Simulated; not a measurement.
# PdAu3: a relaxation

Aim: relax the cell and atoms of PdAu3.

Program: an electronic-structure code. Level of theory: DFT LDA, scalar-relativistic, plane waves, PAW. These are calculated values, not measurements.

2 further runs of the same task are left out: 2 set aside as unsound or not needed.

### Step 1. The starting structure

The structure is cubic, space group Pm-3m (No. 221). The conventional cell has a = 4.071 Å, b = 4.071 Å, c = 4.071 Å, α = 90.00°, β = 90.00°, γ = 90.00°. Pd (site symmetry m-3m) has 12 Au at 2.88 Å as nearest neighbours. Au (site symmetry 4/mmm) has 4 Pd at 2.88 Å and 8 Au at 2.88 Å as nearest neighbours.

Coordinates:

```
CELL_PARAMETERS angstrom
4.07108 0.00000 0.00000
0.00000 4.07108 0.00000
0.00000 0.00000 4.07108
ATOMIC_POSITIONS crystal
Pd 0.00000 0.00000 0.00000
Au 0.00000 0.50000 0.50000
Au 0.50000 0.00000 0.50000
Au 0.50000 0.50000 0.00000
```

The structure comes from the Materials Project (structure only).

### Step 2. A first look at the start

The input, input.yaml:

```yaml
crystal:
  lattice:
    - [4.07108259, 0.0, 0.0]
    - [0.0, 4.07108259, 0.0]
    - [0.0, 0.0, 4.07108259]
  atoms:
    - { symbol: Pd, position: [0.0, 0.0, 0.0] }
    - { symbol: Au, position: [0.0, 0.5, 0.5] }
    - { symbol: Au, position: [0.5, 0.0, 0.5] }
    - { symbol: Au, position: [0.5, 0.5, 0.0] }
basis:
  ecutwfc: 420
kpoints:
  mp_grid: { grid: [4, 4, 4] }
hamiltonian:
  xc: lda
scf:
  occupations: { method: gaussian, width: 0.1 }
output:
  forces: true
  stress: true
  eigenvalues: true
```

Output, cut to the lines that bear on the results:

```text
[...]
SCF converged after 7 iterations
Free energy (F): -45439.675571 eV
[...]
E sigma→0 (E₀):  -45439.669081 eV
Entropy (-TS):   -0.012979 eV (-3.245 meV/atom)
Fermi energy:    19.308076 eV
[...]
--- Forces (eV/Å), atoms counted from 1 ---
  atom   1  Pd    -0.00000000     0.00000000    -0.00000000
  atom   2  Au     0.00000000     0.00000000    -0.00000000
  atom   3  Au    -0.00000000    -0.00000000     0.00000000
  atom   4  Au     0.00000000     0.00000000     0.00000000
[...]
--- Stress (GPa, compression-positive) ---
      -11.167691      -0.000000       0.000000
        0.000000     -11.167691       0.000000
        0.000000       0.000000     -11.167691
  P = ⅓ Tr σ = -11.1677 GPa (-111.677 kbar)
--- Band table (eV; the first three rows and the last of 10) ---
[...]
```

Run time: 1.9 s. Hardware: 1 thread of an Arm CPU, shared host; peak memory 0.3 GiB.

Read-out: pressure -11.2 GPa, largest force 0.00 eV/Å, gap on this mesh none (metal). Stress or forces are large, so a loose relaxation on a coarse mesh comes first.

### Step 3. Rough relaxation on the coarse mesh

Changes to input.yaml since step 2:

```diff
@@ -13,3 +13,3 @@
 kpoints:
-  mp_grid: { grid: [4, 4, 4] }
+  mp_grid: { grid: [6, 6, 6] }
 hamiltonian:
@@ -22 +22,6 @@
   eigenvalues: true
+relax:
+  adjacent_minimum: "off"
+  f_tol: 0.05
+  max_steps: 80
+  cell: { stress_tol: 0.5 }
```

Output:

```text
Warning: RAYON_NUM_THREADS=1 ignored (pool sized by the plan → 1); use --threads N
Engine: dft, aarch64-unknown-linux-gnu
Pseudopotentials: kind: paw
Pseudopotential: Pd, paw, valence charge 18, recommended cutoff 420 eV (normal), Pd.paw
Pseudopotential: Au, paw, valence charge 19, recommended cutoff 420 eV (normal), Au.paw
Functional definition: SPW92
  exchange = slater_x
  correlation = pw_c
Crystal: 4 atoms, lattice volume = 67.473 Å³
Basis set: ecut = 420 eV, 1357 PW (Γ)
Bands: 45, of which v1, the nominal top of the filled ones, is band 38 counted from 1 (37 counted from 0)
Symmetry: 48 space group operations
Space group: Pm-3m (ITA 221), of the structure as read, at distance tolerance 4.1e-5 Å
k-points: 20 of 216
Non-local potential: Pd, projectors of the file, l = 0: 2, l = 1: 2, l = 2: 2, l = 3: 1
Non-local potential: Au, projectors of the file, l = 0: 3, l = 1: 2, l = 2: 2, l = 3: 1
PAW form: soft (Blöchl's): semilocal exchange-correlation on the pseudo side does not see the compensation charge
PAW frozen core: Pd, regenerated for the run's functional, and the local potential with it (the file was generated under x = pbe(κ = 0.804, μ = 0.2195149727645171), c = pbe(β = 0.06672455060314922))
PAW frozen core: Au, regenerated for the run's functional, and the local potential with it (the file was generated under x = pbe(κ = 0.804, μ = 0.2195149727645171), c = pbe(β = 0.06672455060314922))
PAW one-centre angular grid: Pd, 590 points (default); XC on 64 Gauss nodes
PAW one-centre angular grid: Au, 590 points (default); XC on 64 Gauss nodes
Initial density: superposition of atomic densities (neutral atoms: chi_scale 0, normalization atom), corrected by the library's trained network
Initial wavefunctions: pseudopotential atomic-orbital guess
Functional: x = slater, c = lda
SCF iter   1: F=—  HF=-45439.654806 eV  |F-HF|=—  |Δ(HF+E_count)|=         —  Δρ=9.18e-3  dr2=3.97e-2  ethr=1.77e-3  ⟨swp⟩=6.0  Hψ=3257  notcnv=0  defer=8
preconditioner: auto → Resta (q_TF=auto, 2.777 Å⁻¹)  ε∞=10.0  [insulator: Δε(μ)=0.153 eV  Ē_g=9.864 eV  σ=0.100 eV  W_gap=0.58  n_scr=26 (ndim 8)  ℏωp=29.6 eV  f_vac=0.000  D(μ)=1.37/eV (n_scr^D=6)  ε∞_Penn≈10.0]
SCF iter   2: F=—  HF=-45439.646483 eV  |F-HF|=—  |Δ(HF+E_count)|=   8.32e-3  Δρ=4.22e-3  dr2=7.59e-3  ethr=5.29e-5  ⟨swp⟩=1.8  Hψ=1323  notcnv=0  defer=9
SCF iter   3: F=—  HF=-45439.643914 eV  |F-HF|=—  |Δ(HF+E_count)|=   2.57e-3  Δρ=6.55e-4  dr2=2.70e-4  ethr=1.01e-5  ⟨swp⟩=2.1  Hψ=1208  notcnv=0  defer=9
SCF iter   4: F=—  HF=-45439.643847 eV  |F-HF|=—  |Δ(HF+E_count)|=   6.76e-5  Δρ=1.37e-4  dr2=2.48e-5  ethr=3.60e-7  ⟨swp⟩=2.6  Hψ=1558  notcnv=0  defer=9
SCF iter   5: F=—  HF=-45439.643842 eV  |F-HF|=—  |Δ(HF+E_count)|=   5.04e-6  Δρ=2.67e-5  dr2=7.79e-7  ethr=3.31e-8  ⟨swp⟩=1.6  Hψ=974  notcnv=0  defer=9
SCF iter   6: F=-45439.643841 eV  HF=-45439.643841 eV  |F-HF|=3.27e-8  |Δ(HF+E_count)|=   2.55e-7  Δρ=8.71e-6  dr2=4.98e-8  ethr=1.33e-10  ⟨swp⟩=8.9  Hψ=3775  notcnv=0
SCF 1 converged in 6 iterations: F = -45439.643841 eV  dr2 = 4.98e-8
relax step   1: F+E_penalty+E_count = -45439.64384125 eV  Δ(F+E_penalty+E_count) = +0.000e0 eV  max|allowed force component| = 5.193e-29 eV/Å  Δτ_max = 0.0000 Å  P = -10.212 GPa  Ω = 67.473 Å³  (6 SCF iters, dr2 threshold 1.00e-7 eV, accepted)
Crystal: 4 atoms, lattice volume = 58.078 Å³
Basis set: ecut = 420 eV, 1141 PW (Γ)
Initial density: handed on by an earlier stage of this run
Initial wavefunctions: those handed on with the density
iter 1 solved again at ethr=1.09e-4 eV; its pass at ethr=3.10e-3 eV (dr2=8.21e-2 eV) is discarded
SCF iter   1: F=—  HF=-45439.434599 eV  |F-HF|=—  |Δ(HF+E_count)|=         —  Δρ=1.21e-2  dr2=8.37e-2  ethr=1.09e-4  ⟨swp⟩=1.4  Hψ=3989  notcnv=0
preconditioner: auto → Kerker (q_TF=auto, 2.847 Å⁻¹)  [metal: Δε(μ)=0.096 eV  Ē_g=11.253 eV  σ=0.100 eV  W_gap=0.46  n_scr=26 (ndim 8)  ℏωp=32.0 eV  f_vac=0.000  D(μ)=1.50/eV (n_scr^D=6)]
SCF iter   2: F=—  HF=-45439.416476 eV  |F-HF|=—  |Δ(HF+E_count)|=   1.81e-2  Δρ=6.31e-3  dr2=1.81e-2  ethr=1.09e-4  ⟨swp⟩=1.1  Hψ=903  notcnv=0
SCF iter   3: F=—  HF=-45439.411339 eV  |F-HF|=—  |Δ(HF+E_count)|=   5.14e-3  Δρ=2.21e-3  dr2=2.87e-3  ethr=2.41e-5  ⟨swp⟩=2.0  Hψ=1211  notcnv=0
SCF iter   4: F=—  HF=-45439.410949 eV  |F-HF|=—  |Δ(HF+E_count)|=   3.89e-4  Δρ=7.26e-4  dr2=2.62e-4  ethr=3.83e-6  ⟨swp⟩=2.0  Hψ=1017  notcnv=0
SCF iter   5: F=—  HF=-45439.410895 eV  |F-HF|=—  |Δ(HF+E_count)|=   5.46e-5  Δρ=1.80e-4  dr2=3.30e-5  ethr=3.50e-7  ⟨swp⟩=2.6  Hψ=1463  notcnv=0
SCF iter   6: F=—  HF=-45439.410885 eV  |F-HF|=—  |Δ(HF+E_count)|=   9.83e-6  Δρ=4.63e-5  dr2=2.42e-6  ethr=4.40e-8  ⟨swp⟩=2.0  Hψ=1131  notcnv=0
SCF iter   7: F=-45439.410884 eV  HF=-45439.410884 eV  |F-HF|=5.02e-8  |Δ(HF+E_count)|=   7.08e-7  Δρ=1.12e-5  dr2=8.30e-8  ethr=5.33e-10  ⟨swp⟩=5.8  Hψ=3572  notcnv=0
SCF 2 converged in 7 iterations: F = -45439.410884 eV  dr2 = 8.30e-8
relax step   2: F+E_penalty+E_count = -45439.41088398 eV  Δ(F+E_penalty+E_count) = +2.330e-1 eV  max|allowed force component| = 1.265e-28 eV/Å  Δτ_max = 0.0000 Å  P = +23.622 GPa  Ω = 58.078 Å³  energy of the carried Pulay correction = +2.282e-3 eV  (7 SCF iters, dr2 threshold 4.00e-7 eV, rejected (line search))
Crystal: 4 atoms, lattice volume = 64.333 Å³
Basis set: ecut = 420 eV, 1237 PW (Γ)
iter 1 solved again at ethr=6.19e-5 eV; its pass at ethr=3.10e-3 eV (dr2=4.64e-2 eV) is discarded
SCF iter   1: F=—  HF=-45439.784130 eV  |F-HF|=—  |Δ(HF+E_count)|=         —  Δρ=8.32e-3  dr2=4.82e-2  ethr=6.19e-5  ⟨swp⟩=1.2  Hψ=3877  notcnv=0
preconditioner: auto → Resta (q_TF=auto, 2.799 Å⁻¹)  ε∞=9.6  [insulator: Δε(μ)=0.130 eV  Ē_g=10.366 eV  σ=0.100 eV  W_gap=0.54  n_scr=26 (ndim 8)  ℏωp=30.4 eV  f_vac=0.000  D(μ)=1.47/eV (n_scr^D=6)  ε∞_Penn≈9.6]
SCF iter   2: F=—  HF=-45439.775421 eV  |F-HF|=—  |Δ(HF+E_count)|=   8.71e-3  Δρ=4.58e-3  dr2=1.38e-2  ethr=6.19e-5  ⟨swp⟩=1.0  Hψ=900  notcnv=0
SCF iter   3: F=—  HF=-45439.771775 eV  |F-HF|=—  |Δ(HF+E_count)|=   3.65e-3  Δρ=6.65e-4  dr2=2.59e-4  ethr=1.83e-5  ⟨swp⟩=2.2  Hψ=1157  notcnv=0
SCF iter   4: F=—  HF=-45439.771757 eV  |F-HF|=—  |Δ(HF+E_count)|=   1.75e-5  Δρ=1.63e-4  dr2=1.49e-5  ethr=3.45e-7  ⟨swp⟩=2.5  Hψ=1472  notcnv=0
SCF iter   5: F=—  HF=-45439.771739 eV  |F-HF|=—  |Δ(HF+E_count)|=   1.76e-5  Δρ=4.34e-5  dr2=1.95e-6  ethr=1.99e-8  ⟨swp⟩=2.0  Hψ=1389  notcnv=0
SCF iter   6: F=—  HF=-45439.771738 eV  |F-HF|=—  |Δ(HF+E_count)|=   1.46e-6  Δρ=1.01e-5  dr2=7.68e-8  ethr=2.60e-9  ⟨swp⟩=2.1  Hψ=1285  notcnv=0
SCF iter   7: F=—  HF=-45439.771738 eV  |F-HF|=—  |Δ(HF+E_count)|=   1.43e-8  Δρ=2.77e-6  dr2=5.01e-9  ethr=1.02e-10  ⟨swp⟩=2.1  Hψ=1324  notcnv=0
SCF iter   8: F=-45439.771738 eV  HF=-45439.771738 eV  |F-HF|=1.02e-10  |Δ(HF+E_count)|=   1.22e-9  Δρ=4.89e-7  dr2=1.22e-10  ethr=5.33e-12  ⟨swp⟩=4.3  Hψ=2890  notcnv=0
SCF 3 converged in 8 iterations: F = -45439.771738 eV  dr2 = 1.22e-10
relax step   3: F+E_penalty+E_count = -45439.77173795 eV  Δ(F+E_penalty+E_count) = -1.279e-1 eV  max|allowed force component| = 2.209e-29 eV/Å  Δτ_max = 0.0000 Å  P = -2.312 GPa  Ω = 64.333 Å³  energy of the carried Pulay correction = +7.265e-4 eV  (8 SCF iters, accepted)
Crystal: 4 atoms, lattice volume = 63.598 Å³
iter 1 solved again at ethr=8.35e-7 eV; its pass at ethr=3.10e-3 eV (dr2=6.26e-4 eV) is discarded
SCF iter   1: F=—  HF=-45439.777561 eV  |F-HF|=—  |Δ(HF+E_count)|=         —  Δρ=9.29e-4  dr2=6.01e-4  ethr=8.35e-7  ⟨swp⟩=2.0  Hψ=3981  notcnv=0
preconditioner: auto → Kerker (q_TF=auto, 2.804 Å⁻¹)  [metal: Δε(μ)=0.107 eV  Ē_g=10.439 eV  σ=0.100 eV  W_gap=0.49  n_scr=26 (ndim 8)  ℏωp=30.5 eV  f_vac=0.000  D(μ)=1.47/eV (n_scr^D=6)]
SCF iter   2: F=—  HF=-45439.777449 eV  |F-HF|=—  |Δ(HF+E_count)|=   1.12e-4  Δρ=5.35e-4  dr2=1.96e-4  ethr=8.02e-7  ⟨swp⟩=1.0  Hψ=900  notcnv=0
SCF iter   3: F=—  HF=-45439.777396 eV  |F-HF|=—  |Δ(HF+E_count)|=   5.38e-5  Δρ=8.30e-5  dr2=5.37e-6  ethr=2.62e-7  ⟨swp⟩=2.1  Hψ=1163  notcnv=0
SCF iter   4: F=—  HF=-45439.777395 eV  |F-HF|=—  |Δ(HF+E_count)|=   7.61e-7  Δρ=2.29e-5  dr2=5.02e-7  ethr=7.16e-9  ⟨swp⟩=2.0  Hψ=1224  notcnv=0
iter 5 did not close the SCF: its close was put off for the readings that it lacked (scf_convergence_deferred on its scf_iter line)
SCF iter   5: F=-45439.777395 eV  HF=-45439.777395 eV  |F-HF|=8.91e-8  |Δ(HF+E_count)|=   1.51e-7  Δρ=9.04e-6  dr2=1.04e-7  ethr=6.69e-10  ⟨swp⟩=2.0  Hψ=1387  notcnv=0
SCF iter   6: F=-45439.777395 eV  HF=-45439.777395 eV  |F-HF|=2.34e-9  |Δ(HF+E_count)|=   2.21e-8  Δρ=2.23e-6  dr2=3.89e-9  ethr=1.38e-10  ⟨swp⟩=1.9  Hψ=2499  notcnv=0
SCF 4 converged in 6 iterations: F = -45439.777395 eV  dr2 = 3.89e-9
relax step   4: F+E_penalty+E_count = -45439.77739463 eV  Δ(F+E_penalty+E_count) = -5.657e-3 eV  max|allowed force component| = 1.091e-29 eV/Å  Δτ_max = 0.0000 Å  P = -0.050 GPa  Ω = 63.598 Å³  energy of the carried Pulay correction = +9.016e-4 eV  (6 SCF iters, dr2 threshold 4.00e-7 eV, accepted)
Initial wavefunctions: pseudopotential atomic-orbital guess (no wavefunctions were taken with the density)
iter 1 solved again at ethr=1.62e-8 eV; its pass at ethr=3.10e-3 eV (dr2=1.21e-5 eV) is discarded
SCF iter   1: F=—  HF=-45439.776351 eV  |F-HF|=—  |Δ(HF+E_count)|=         —  Δρ=1.22e-4  dr2=1.29e-6  ethr=1.62e-8  ⟨swp⟩=3.9  Hψ=5405  notcnv=0
preconditioner: auto → Kerker (q_TF=auto, 2.804 Å⁻¹)  [metal: Δε(μ)=0.110 eV  Ē_g=10.443 eV  σ=0.100 eV  W_gap=0.50  n_scr=26 (ndim 8)  ℏωp=30.5 eV  f_vac=0.000  D(μ)=1.47/eV (n_scr^D=6)]
SCF iter   2: F=—  HF=-45439.776349 eV  |F-HF|=—  |Δ(HF+E_count)|=   1.52e-6  Δρ=6.37e-5  dr2=3.19e-7  ethr=1.72e-9  ⟨swp⟩=2.0  Hψ=1646  notcnv=0
iter 3 did not close the SCF: its close was put off for the readings that it lacked (scf_convergence_deferred on its scf_iter line)
SCF iter   3: F=-45439.776349 eV  HF=-45439.776349 eV  |F-HF|=1.24e-10  |Δ(HF+E_count)|=   6.19e-8  Δρ=6.35e-6  dr2=3.85e-9  ethr=4.25e-10  ⟨swp⟩=3.0  Hψ=1593  notcnv=0
iter 4 did not close the SCF: its close was put off for the readings that it lacked (scf_convergence_deferred on its scf_iter line)
SCF iter   4: F=-45439.776349 eV  HF=-45439.776349 eV  |F-HF|=6.55e-11  |Δ(HF+E_count)|=  6.18e-10  Δρ=3.93e-7  dr2=1.16e-10  ethr=5.13e-12  ⟨swp⟩=2.5  Hψ=1576  notcnv=0
iter 5 did not close the SCF: its close was put off for the readings that it lacked (scf_convergence_deferred on its scf_iter line)
SCF iter   5: F=-45439.776349 eV  HF=-45439.776349 eV  |F-HF|=7.28e-12  |Δ(HF+E_count)|=  3.64e-11  Δρ=1.68e-7  dr2=4.18e-11  ethr=1.00e-12  ⟨swp⟩=1.0  Hψ=900  notcnv=0
iter 6 did not close the SCF: its close was put off for the readings that it lacked (scf_convergence_deferred on its scf_iter line)
SCF iter   6: F=-45439.776349 eV  HF=-45439.776349 eV  |F-HF|=7.28e-12  |Δ(HF+E_count)|=  7.28e-12  Δρ=4.10e-8  dr2=2.05e-12  ethr=1.00e-12  ⟨swp⟩=1.0  Hψ=900  notcnv=0
SCF iter   7: F=-45439.776349 eV  HF=-45439.776349 eV  |F-HF|=1.46e-11  |Δ(HF+E_count)|=  7.28e-12  Δρ=4.41e-9  dr2=1.34e-14  ethr=1.00e-12  ⟨swp⟩=1.5  Hψ=1967  notcnv=0
SCF 5 converged in 7 iterations: F = -45439.776349 eV  dr2 = 1.34e-14
relax step   5: F+E_penalty+E_count = -45439.77634927 eV  Δ(F+E_penalty+E_count) = +1.045e-3 eV  max|allowed force component| = 1.670e-29 eV/Å  Δτ_max = 0.0000 Å  P = -0.039 GPa  Ω = 63.598 Å³  stress off target by 3.91e-2 GPa  SCF on the basis re-selected at this cell (its energy is not comparable with the rows above)  (7 SCF iters)
basis re-selected at this cell: Δ(F+E_penalty+E_count) = +1.045e-3 eV, ΔP = +0.011 GPa vs the last step (what re-selecting the basis moved, of the pressure what is left beyond the Pulay correction that the steps carried, after the strain that the cell walked since its last selection, with what the two solves' SCF thresholds leave and, on support functions, any second-order correction that the steps lacked; it is no measure of the basis error at this ecutwfc). The dense FFT grid was sized anew with the basis: this SCF ran on 27×27×27 points, the steps before it on 30×30×30, so part of this shift can come from that change (see relax.cell in the input reference). This SCF's stress stands 3.91e-2 GPa from its target on what of the cell is left free (relax.cell.stress_tol is 5.00e-1 GPa) and its largest allowed force component is 1.67e-29 eV/Å (relax.f_tol is 5.00e-2 eV/Å): within both
SCF converged after 7 iterations
Free energy (F): -45439.776349 eV
Harris-Foulkes:  -45439.776349 eV  (|F-HF|=1.46e-11)
Internal energy: -45439.769024 eV  (E = F + TS)
E sigma→0 (E₀):  -45439.772686 eV
Entropy (-TS):   -0.007326 eV (-1.831 meV/atom)
Fermi energy:    20.744420 eV
--- Per-component energies (eV) ---
  E_band       = -719.634562
  E_kinetic    = 2332.147419
  E_local      = -6684.731468  (includes V_loc(G=0)·N_el)
  E_nonlocal   = 467.290618
  E_hartree    = 2818.838076
  E_xc         = -849.505824
  E_vxc        = -1038.604426  (∫ρ·V_xc dr)
  E_paw        = -31893.443935  (= ΣΔE_a)
  E_vpaw       = -1433.417031  (= ΣTr[D̂ρ^β])
  E_aug_tail   = 0.004176  (compensation charges beyond the density's cutoff)
  E_ewald      = -11632.616972
  E_core_change = 2.248887  (= ΣΔE_core)
  E_smearing   = -0.007326  (= −TS)
  E_closure    = 0.000000  (closes the sum)
  Σ components = -45439.776349   (vs F -45439.776349, Δ=0.00e0)
--- Forces (eV/Å), atoms counted from 1 ---
  atom   1  Pd    -0.00000000     0.00000000     0.00000000
  atom   2  Au     0.00000000    -0.00000000     0.00000000
  atom   3  Au    -0.00000000     0.00000000     0.00000000
  atom   4  Au     0.00000000     0.00000000     0.00000000
  max |Σ_I F_I| component: 2.10e-29 eV/Å
--- Stress (GPa, compression-positive) ---
       -0.039054       0.000000      -0.000000
        0.000000      -0.039054      -0.000000
       -0.000000      -0.000000      -0.039054
  P = ⅓ Tr σ = -0.0391 GPa (-0.391 kbar)
--- Band table (eV; the first three rows and the last of 20) ---
  k-point 0: bands = ["-84.6649", "-84.6481", "-84.6481", "-62.7559", "-36.0934", "-36.0934", "-36.0934", "-35.9529", "-35.9529", "-35.9529", "-35.8973", "-35.8973", "-35.8973", "-28.5696", "-28.5696", "-28.5696", "11.1945", "13.7147", "14.1292", "14.1292", "14.2395", "14.2395", "14.2395", "16.6545", "16.6545", "16.6545", "18.1874", "18.1874", "19.2266", "19.5905", "19.5905", "19.5905", "20.0549", "20.0549", "20.5429", "20.5429", "20.5429", "22.4213", "22.4213", "22.4213", "27.5531", "27.5531", "29.9473", "31.7145", "31.7145"]
  k-point 1: bands = ["-84.6639", "-84.6491", "-84.6481", "-62.7559", "-36.0864", "-36.0864", "-36.0810", "-35.9549", "-35.9549", "-35.9533", "-35.9105", "-35.9023", "-35.9023", "-28.5708", "-28.5699", "-28.5699", "11.5269", "13.9083", "14.2495", "14.3525", "14.3768", "14.4309", "14.4309", "16.4882", "16.7793", "16.7793", "17.9709", "18.2398", "18.7642", "18.7642", "18.9882", "19.5910", "19.7453", "19.9292", "19.9929", "19.9929", "20.5406", "20.8380", "23.7183", "23.7183", "27.2060", "28.4502", "30.8897", "31.3306", "31.3306"]
  k-point 2: bands = ["-84.6613", "-84.6516", "-84.6481", "-62.7559", "-36.0702", "-36.0702", "-36.0473", "-35.9615", "-35.9615", "-35.9540", "-35.9456", "-35.9120", "-35.9120", "-28.5731", "-28.5704", "-28.5704", "12.4356", "14.3092", "14.5253", "14.6483", "14.9941", "14.9941", "15.0142", "16.0882", "16.9423", "16.9423", "17.4336", "17.5417", "17.5417", "18.1745", "18.2054", "18.4723", "19.2349", "19.2349", "19.5529", "19.5922", "19.6897", "20.5367", "25.8468", "25.8468", "26.6224", "28.2462", "30.0164", "30.0164", "31.2000"]
  k-point 19: bands = ["-84.6536", "-84.6536", "-84.6536", "-62.7558", "-36.1744", "-36.0503", "-36.0503", "-36.0503", "-35.9298", "-35.9298", "-35.8859", "-35.8859", "-35.8859", "-28.5708", "-28.5708", "-28.5708", "13.6363", "13.6363", "13.6363", "14.0476", "16.1334", "16.1334", "16.1334", "16.6026", "16.6026", "16.6026", "17.0772", "17.0772", "19.2435", "19.2435", "19.2435", "19.8867", "19.9991", "19.9991", "19.9991", "20.1536", "20.1536", "20.4618", "20.4618", "20.4618", "24.7482", "24.7482", "24.7482", "27.2586", "35.3458"]
--- Relaxed structure (4 steps of the walk, 3 accepted, 1 SCFs on fresh bases) ---
  F+E_penalty+E_count = -45439.77634927 eV   max|allowed force component| = 1.670e-29 eV/Å   (the final SCF, on the basis selected at the relaxed cell)
  cell:  # Å, volume = 63.5977 Å³
    - [3.9916006190710216, -4.49383653690355e-34, 3.209883240645393e-35]
    - [-4.49383653690355e-34, 3.9916006190710216, 0.0]
    - [3.209883240645393e-35, 0.0, 3.9916006190710216]
  atoms:
    - { symbol: Pd, position: [-1.680702247270307e-47, -9.495967697077234e-48, -5.82643445720373e-48] }
    - { symbol: Au, position: [1.1132065017533995e-48, 0.5, 0.5] }
    - { symbol: Au, position: [0.5, 2.8245777456254324e-47, 0.5] }
    - { symbol: Au, position: [0.5, 0.5, 1.3893699154236756e-47] }
```

It took 15 s on 1 thread of an Arm CPU, shared host; peak memory 0.35 GiB.

Relaxation path:

| step | E - E(step 1) (eV/cell) | largest force component (eV/Å) | pressure (GPa) | volume (Å³) |
| --- | --- | --- | --- | --- |
| 1 | 0.0000 | 0.0000 | -10.21 | 67.47 |
| 2 | 0.2330 | 0.0000 | 23.62 | 58.08 |
| 3 | -0.1279 | 0.0000 | -2.31 | 64.33 |
| 4 | -0.1336 | 0.0000 | -0.05 | 63.60 |
| 5 | -0.1325 | 0.0000 | -0.04 | 63.60 |

Step 1 is the start. Step 5 repeats the geometry before it on a plane-wave basis chosen anew for that cell, so its energy need not be comparable with the rows above. The walk judges its steps with a correction for the finite basis (Pulay term) that this column leaves out, so accepted steps can climb here and lower ones be refused.

|  | before | after | change |
| --- | --- | --- | --- |
| a (Å) | 4.071 | 3.992 | -2.0 % |
| b (Å) | 4.071 | 3.992 | -2.0 % |
| c (Å) | 4.071 | 3.992 | -2.0 % |
| volume (Å³/atom) | 16.87 | 15.90 | -5.7 % |
| shortest distance (Å) | 2.879 | 2.822 | -2.0 % |
| space group (0.01 Å) | Pm-3m | Pm-3m | same |

Forces and stress were held to the start's 48 operations: a distortion of lower symmetry was not tested.

[end of part 1 of 2]
